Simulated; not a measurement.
# ZrC+ (doublet): PBE, BLYP, r2SCAN, B97M-V, PBE0, B3LYP, wB97M-V, B2PLYP over vertical gaps between states, def2-QZVPP

How well do these functionals follow the top wave-function level for ZrC+ (doublet) over vertical gaps between states?

Computed with an electronic-structure code, Gaussian basis. Level: def2-QZVPP, all electrons in the functionals, frozen cores in the correlation of double hybrids and RPA.

The runs, in order: PBE, BLYP, r2SCAN, B97M-V, PBE0, B3LYP, wB97M-V, B2PLYP, at charge 1, doublet; charge 1, quartet.

### 1 The geometry

The geometry is a PBE0/def2-TZVP stationary point (not a proven minimum). No spin-orbit coupling is included. Elements past krypton take def2 core potentials.

2 atoms, charge 1, spin multiplicity 2.

Atoms are counted from 1 here; the program's logs count them from 0.

Bond lengths: Zr1–C2 1.755 Å.

No dispersion term is added; B97M-V, wB97M-V hold VV10 nonlocal correlation. B3LYP takes the VWN-RPA correlation.

The geometry shown and the zero of energy belong to the point charge 1, doublet. The yardstick, UCCSD(T), and other wave-function levels (R restricted, U unrestricted, valence and pair active spaces) come from earlier runs.

### 2 PBE, charge 1, doublet

Contents of in.yaml:

```yaml
crystal:
  periodic: [false, false, false]
  atoms:
    - {symbol: Zr, position_ang: [0.000000, 0.000000, 0.000000]}
    - {symbol: C, position_ang: [0.000000, 0.000000, 1.754600]}
basis:
  gaussian: {orbitals: "def2-QZVPP.json"}
total_charge: 1
magnetization: {spin_polarized: true, initial_magnetization: 1}
hamiltonian: {xc: {name: PBE}}
output: {orbitals: {seedname: orbitals}}
```

Run with:

```sh
$ dft run in.yaml --threads 2 --pin off --events-out ev --progress --plain --max-ram 24576MiB --backend cuda --devices 0, --max-vram 18GiB
```

Standard output:

```text
Functional definition: PBE
  name "PBE"
  cite "Perdew, Burke & Ernzerhof, Phys. Rev. Lett. 77, 3865 (1996) doi:10.1103/PhysRevLett.77.3865"
  parent pbe
  parameter kappa = 0.804
  parameter beta = 0.06672455060314922
  exchange = pbe_x(kappa = kappa, mu = beta*pi^2/3)
  correlation = pbe_c(beta = beta)
537 factors; their error is unknown
mean field evaluation 1: about -2269.3207 eV, gradient 8.5e1 eV
mean field evaluation 2: about -2112.5715 eV, gradient 1.3e2 eV
mean field evaluation 4: about -2301.8747 eV, gradient 2.0e1 eV
mean field evaluation 8: about -2303.7888 eV, gradient 1.7e-1 eV
mean field evaluation 16: about -2303.7875 eV, gradient 1.9e-4 eV
mean field evaluation 32: about -2302.8746 eV, gradient 1.4e-3 eV
mean field -2303.78752134 eV, -84.6626298459 hartree, gradient 4.1e-5 eV, S^2 0.756414; 6 other end points of the search recorded, 0 dependent functions left out
reference -2303.78756162 eV, -84.6626313263 hartree; 9, 8 occupied and 129, 130 virtual orbitals, 537 factors
Total energy: -2303.78756162 eV, -84.6626313263 hartree
```

Wall time 9 s (1 × H100 (card shared with other runs) with 2 threads of AMD EPYC 7R13, shared host); peak host memory 0.79 GiB.

From the report: ⟨S²⟩ of the determinant 0.756 (pure doublet: 0.75).

### 3 PBE, charge 1, quartet

Edit in.yaml of step 2 so:

```diff
@@ -8,3 +8,3 @@
 total_charge: 1
-magnetization: {spin_polarized: true, initial_magnetization: 1}
+magnetization: {spin_polarized: true, initial_magnetization: 3}
 hamiltonian: {xc: {name: PBE}}
```

The command is unchanged.

Standard output:

```text
Functional definition: PBE
  name "PBE"
  cite "Perdew, Burke & Ernzerhof, Phys. Rev. Lett. 77, 3865 (1996) doi:10.1103/PhysRevLett.77.3865"
  parent pbe
  parameter kappa = 0.804
  parameter beta = 0.06672455060314922
  exchange = pbe_x(kappa = kappa, mu = beta*pi^2/3)
  correlation = pbe_c(beta = beta)
537 factors; their error is unknown
mean field evaluation 1: about -2285.4244 eV, gradient 5.9e1 eV
mean field evaluation 2: about -2162.7629 eV, gradient 1.2e2 eV
mean field evaluation 4: about -2293.1593 eV, gradient 4.2e1 eV
mean field evaluation 8: about -2302.4190 eV, gradient 1.4e-1 eV
mean field evaluation 16: about -2302.4171 eV, gradient 2.3e-4 eV
mean field evaluation 32: about -2302.2772 eV, gradient 3.8e-4 eV
mean field evaluation 64: about -2302.3067 eV, gradient 5.4e-1 eV
mean field evaluation 96: about -2302.1477 eV, gradient 3.9e-1 eV
mean field -2302.41705774 eV, -84.6122662377 hartree, gradient 5.7e-6 eV, S^2 3.754608; 11 other end points of the search recorded, 0 dependent functions left out
reference -2302.41710308 eV, -84.6122679038 hartree; 10, 7 occupied and 128, 131 virtual orbitals, 537 factors
Total energy: -2302.41710308 eV, -84.6122679038 hartree
```

It took 17 s on 1 × H100 (card shared with other runs) with 2 threads of AMD EPYC 7R13, shared host; peak host memory 0.78 GiB.

From the report: ⟨S²⟩ of the determinant 3.755 (pure quartet: 3.75).

From charge 1, doublet: +132.2 kJ/mol.

### 4 BLYP, charge 1, doublet

Edit in.yaml of step 3 so:

```diff
@@ -8,4 +8,3 @@
 total_charge: 1
-magnetization: {spin_polarized: true, initial_magnetization: 3}
-hamiltonian: {xc: {name: PBE}}
-output: {orbitals: {seedname: orbitals}}
+magnetization: {spin_polarized: true, initial_magnetization: 1}
+hamiltonian: {xc: {name: BLYP}}
```

Same command.

Standard output, cut to the lines that bear on the results:

```text
Functional definition: BLYP
  name "BLYP"
  cite "Becke, Phys. Rev. A 38, 3098 (1988) doi:10.1103/PhysRevA.38.3098"
  cite "Lee, Yang & Parr, Phys. Rev. B 37, 785 (1988) doi:10.1103/PhysRevB.37.785"
[...]
537 factors; their error is unknown
[...]
mean field -2303.83921123 eV, -84.6645294143 hartree, gradient 3.6e-5 eV, S^2 0.755618; 10 other end points of the search recorded, 0 dependent functions left out
reference -2303.83948534 eV, -84.6645394879 hartree; 9, 8 occupied and 129, 130 virtual orbitals, 537 factors
Total energy: -2303.83948534 eV, -84.6645394879 hartree
```

Wall time 10 s (1 × H100 (card shared with other runs) with 2 threads of AMD EPYC 7R13, shared host); peak host memory 0.8 GiB.

From the report: ⟨S²⟩ of the determinant 0.756 (pure doublet: 0.75).

### 5 BLYP, charge 1, quartet

Edit in.yaml of step 4 so:

```diff
@@ -8,3 +8,3 @@
 total_charge: 1
-magnetization: {spin_polarized: true, initial_magnetization: 1}
+magnetization: {spin_polarized: true, initial_magnetization: 3}
 hamiltonian: {xc: {name: BLYP}}
```

Same command.

Standard output, cut to the lines that bear on the results:

```text
Functional definition: BLYP
  name "BLYP"
  cite "Becke, Phys. Rev. A 38, 3098 (1988) doi:10.1103/PhysRevA.38.3098"
  cite "Lee, Yang & Parr, Phys. Rev. B 37, 785 (1988) doi:10.1103/PhysRevB.37.785"
[...]
537 factors; their error is unknown
[...]
mean field -2302.46492778 eV, -84.6140254291 hartree, gradient 1.4e-5 eV, S^2 3.754440; 10 other end points of the search recorded, 0 dependent functions left out
reference -2302.46519288 eV, -84.6140351712 hartree; 10, 7 occupied and 128, 131 virtual orbitals, 537 factors
Total energy: -2302.46519288 eV, -84.6140351712 hartree
```

It took 20 s on 1 × H100 (card shared with other runs) with 2 threads of AMD EPYC 7R13, shared host; peak host memory 0.78 GiB.

From the report: ⟨S²⟩ of the determinant 3.754 (pure quartet: 3.75).

From charge 1, doublet: +132.6 kJ/mol.

### 6 r2SCAN, charge 1, doublet

Edit in.yaml of step 5 so:

```diff
@@ -8,3 +8,3 @@
 total_charge: 1
-magnetization: {spin_polarized: true, initial_magnetization: 3}
-hamiltonian: {xc: {name: BLYP}}
+magnetization: {spin_polarized: true, initial_magnetization: 1}
+hamiltonian: {xc: {name: r2SCAN}}
```

The command is unchanged.

Standard output:

```text
Functional definition: r2SCAN
  name "r2SCAN"
  cite "Furness, Kaplan, Ning, Perdew & Sun, J. Phys. Chem. Lett. 11, 8208 (2020) doi:10.1021/acs.jpclett.0c02405"
  cite "Furness, Kaplan, Ning, Perdew & Sun, J. Phys. Chem. Lett. 11, 9248 (2020) doi:10.1021/acs.jpclett.0c03077"
  parent r2scan
  parameter k0 = 0.174
  parameter k1 = 0.065
  parameter a1 = 4.9479
  exchange = r2scan_x(k0 = k0, k1 = k1, a1 = a1)
  correlation = r2scan_c
537 factors; their error is unknown
mean field evaluation 1: about -2275.0399 eV, gradient 7.8e1 eV
mean field evaluation 2: about -2122.2887 eV, gradient 1.3e2 eV
mean field evaluation 4: about -2303.2303 eV, gradient 1.7e1 eV
mean field evaluation 8: about -2304.6770 eV, gradient 1.6e-1 eV
mean field evaluation 16: about -2304.6780 eV, gradient 3.6e-4 eV
mean field evaluation 32: about -2304.6356 eV, gradient 1.1e0 eV
mean field -2304.67801295 eV, -84.6953548089 hartree, gradient 3.6e-5 eV, S^2 0.767601; 5 other end points of the search recorded, 0 dependent functions left out
reference -2304.67802848 eV, -84.6953553799 hartree; 9, 8 occupied and 129, 130 virtual orbitals, 537 factors
Total energy: -2304.67802848 eV, -84.6953553799 hartree
```

It took 8 s on 1 × H100 (card shared with other runs) with 2 threads of AMD EPYC 7R13, shared host; peak host memory 0.82 GiB.

From the report: ⟨S²⟩ of the determinant 0.768 (pure doublet: 0.75).

### 7 r2SCAN, charge 1, quartet

Edit in.yaml of step 6 so:

```diff
@@ -8,3 +8,3 @@
 total_charge: 1
-magnetization: {spin_polarized: true, initial_magnetization: 1}
+magnetization: {spin_polarized: true, initial_magnetization: 3}
 hamiltonian: {xc: {name: r2SCAN}}
```

Launched as before.

Standard output, cut to the lines that bear on the results:

```text
Functional definition: r2SCAN
  name "r2SCAN"
  cite "Furness, Kaplan, Ning, Perdew & Sun, J. Phys. Chem. Lett. 11, 8208 (2020) doi:10.1021/acs.jpclett.0c02405"
  cite "Furness, Kaplan, Ning, Perdew & Sun, J. Phys. Chem. Lett. 11, 9248 (2020) doi:10.1021/acs.jpclett.0c03077"
  parent r2scan
[...]
537 factors; their error is unknown
[...]
mean field -2303.50844694 eV, -84.6523740510 hartree, gradient 1.1e-6 eV, S^2 3.760105; 10 other end points of the search recorded, 0 dependent functions left out
reference -2303.50846471 eV, -84.6523747038 hartree; 10, 7 occupied and 128, 131 virtual orbitals, 537 factors
Total energy: -2303.50846471 eV, -84.6523747038 hartree
```

It took 17 s on 1 × H100 (card shared with other runs) with 2 threads of AMD EPYC 7R13, shared host; peak host memory 0.82 GiB.

From the report: ⟨S²⟩ of the determinant 3.760 (pure quartet: 3.75).

From charge 1, doublet: +112.8 kJ/mol.

### 8 B97M-V, charge 1, doublet

Edit in.yaml of step 7 so:

```diff
@@ -8,3 +8,3 @@
 total_charge: 1
-magnetization: {spin_polarized: true, initial_magnetization: 3}
-hamiltonian: {xc: {name: r2SCAN}}
+magnetization: {spin_polarized: true, initial_magnetization: 1}
+hamiltonian: {xc: {name: B97M-V}}
```

The command is unchanged.

Standard output, cut to the lines that bear on the results:

```text
Functional definition: B97M-V
  name "B97M-V"
  cite "Mardirossian & Head-Gordon, J. Chem. Phys. 142, 074111 (2015) doi:10.1063/1.4907719"
  cite "Becke, J. Chem. Phys. 107, 8554 (1997) doi:10.1063/1.475007"
  cite "Vydrov & Van Voorhis, J. Chem. Phys. 133, 244103 (2010) doi:10.1063/1.3521275"
  # Of w^i u^j: cxij and so on, Table III.
[...]
  gx(w, u) = cx00 + cx01*u + cx02*u^2 + (cx10 + cx11*u)*w
  gss(w, u) = css00 + css02*u^2 + css10*w + (css32*w^3 + css42*w^4)*u^2
  gos(w, u) = cos00 + cos01*u + cos03*u^3 + cos10*w + cos32*w^3*u^2
[...]
      + integral(e_c_pw_mod_opposite_spin*gos(b97_w_opposite, b97_u_opposite)) + vv10(b, c)
537 factors; their error is unknown
[...]
mean field -2304.92594452 eV, -84.7044661263 hartree, gradient 1.5e-5 eV, S^2 0.767017; 2 other end points of the search recorded, 0 dependent functions left out
reference -2304.92600209 eV, -84.7044682418 hartree; 9, 8 occupied and 129, 130 virtual orbitals, 537 factors
Total energy: -2304.92600209 eV, -84.7044682418 hartree
```

Wall time 6 s (1 × H100 (card shared with other runs) with 2 threads of AMD EPYC 7R13, shared host); peak host memory 0.89 GiB.

From the report: ⟨S²⟩ of the determinant 0.767 (pure doublet: 0.75).

### 9 B97M-V, charge 1, quartet

Edit in.yaml of step 8 so:

```diff
@@ -8,3 +8,3 @@
 total_charge: 1
-magnetization: {spin_polarized: true, initial_magnetization: 1}
+magnetization: {spin_polarized: true, initial_magnetization: 3}
 hamiltonian: {xc: {name: B97M-V}}
```

The command is unchanged.

Standard output, cut to the lines that bear on the results:

```text
Functional definition: B97M-V
  name "B97M-V"
  cite "Mardirossian & Head-Gordon, J. Chem. Phys. 142, 074111 (2015) doi:10.1063/1.4907719"
  cite "Becke, J. Chem. Phys. 107, 8554 (1997) doi:10.1063/1.475007"
  cite "Vydrov & Van Voorhis, J. Chem. Phys. 133, 244103 (2010) doi:10.1063/1.3521275"
  # Of w^i u^j: cxij and so on, Table III.
[...]
  gx(w, u) = cx00 + cx01*u + cx02*u^2 + (cx10 + cx11*u)*w
  gss(w, u) = css00 + css02*u^2 + css10*w + (css32*w^3 + css42*w^4)*u^2
  gos(w, u) = cos00 + cos01*u + cos03*u^3 + cos10*w + cos32*w^3*u^2
[...]
      + integral(e_c_pw_mod_opposite_spin*gos(b97_w_opposite, b97_u_opposite)) + vv10(b, c)
537 factors; their error is unknown
[...]
mean field -2303.71729695 eV, -84.6600491471 hartree, gradient 2.5e-6 eV, S^2 3.758909; 10 other end points of the search recorded, 0 dependent functions left out
reference -2303.71735941 eV, -84.6600514425 hartree; 10, 7 occupied and 128, 131 virtual orbitals, 537 factors
Total energy: -2303.71735941 eV, -84.6600514425 hartree
```

It took 12 s on 1 × H100 (card shared with other runs) with 2 threads of AMD EPYC 7R13, shared host; peak host memory 0.9 GiB.

From the report: ⟨S²⟩ of the determinant 3.759 (pure quartet: 3.75).

From charge 1, doublet: +116.6 kJ/mol.

### 10 PBE0, charge 1, doublet

Edit in.yaml of step 9 so:

```diff
@@ -8,3 +8,4 @@
 total_charge: 1
-magnetization: {spin_polarized: true, initial_magnetization: 3}
-hamiltonian: {xc: {name: B97M-V}}
+magnetization: {spin_polarized: true, initial_magnetization: 1}
+hamiltonian: {xc: {name: PBE0}}
+output: {orbitals: {seedname: orbitals}}
```

The command is unchanged.

Standard output:

```text
Functional definition: PBE0
  name "PBE0"
  cite "Adamo & Barone, J. Chem. Phys. 110, 6158 (1999) doi:10.1063/1.478522"
  cite "Perdew, Burke & Ernzerhof, Phys. Rev. Lett. 77, 3865 (1996) doi:10.1103/PhysRevLett.77.3865"
  parent pbe
  parameter a = 0.25
  parameter kappa = 0.804
  parameter beta = 0.06672455060314922
  exchange = (1 - a)*pbe_x(kappa = kappa, mu = beta*pi^2/3) + a*exact_x
  correlation = pbe_c(beta = beta)
601 factors; their error is unknown
mean field evaluation 1: about -2274.4977 eV, gradient 7.6e1 eV
mean field evaluation 2: about -2133.6590 eV, gradient 1.3e2 eV
mean field evaluation 4: about -2302.1987 eV, gradient 1.4e1 eV
mean field evaluation 8: about -2303.0703 eV, gradient 1.8e-1 eV
mean field evaluation 16: about -2303.0820 eV, gradient 2.2e-4 eV
mean field evaluation 32: about -2303.0820 eV, gradient 4.2e-5 eV
mean field -2303.08198499 eV, -84.6367018632 hartree, gradient 4.2e-5 eV, S^2 0.762697; 3 other end points of the search recorded, 0 dependent functions left out
reference -2303.08201464 eV, -84.6367029528 hartree; 9, 8 occupied and 129, 130 virtual orbitals, 601 factors
Total energy: -2303.08201464 eV, -84.6367029528 hartree
```

Run time: 10 s. Hardware: 1 × H100 (card shared with other runs) with 2 threads of AMD EPYC 7R13, shared host; peak host memory 0.79 GiB.

From the report: ⟨S²⟩ of the determinant 0.763 (pure doublet: 0.75).

(Part 1 of 2 ends here.)
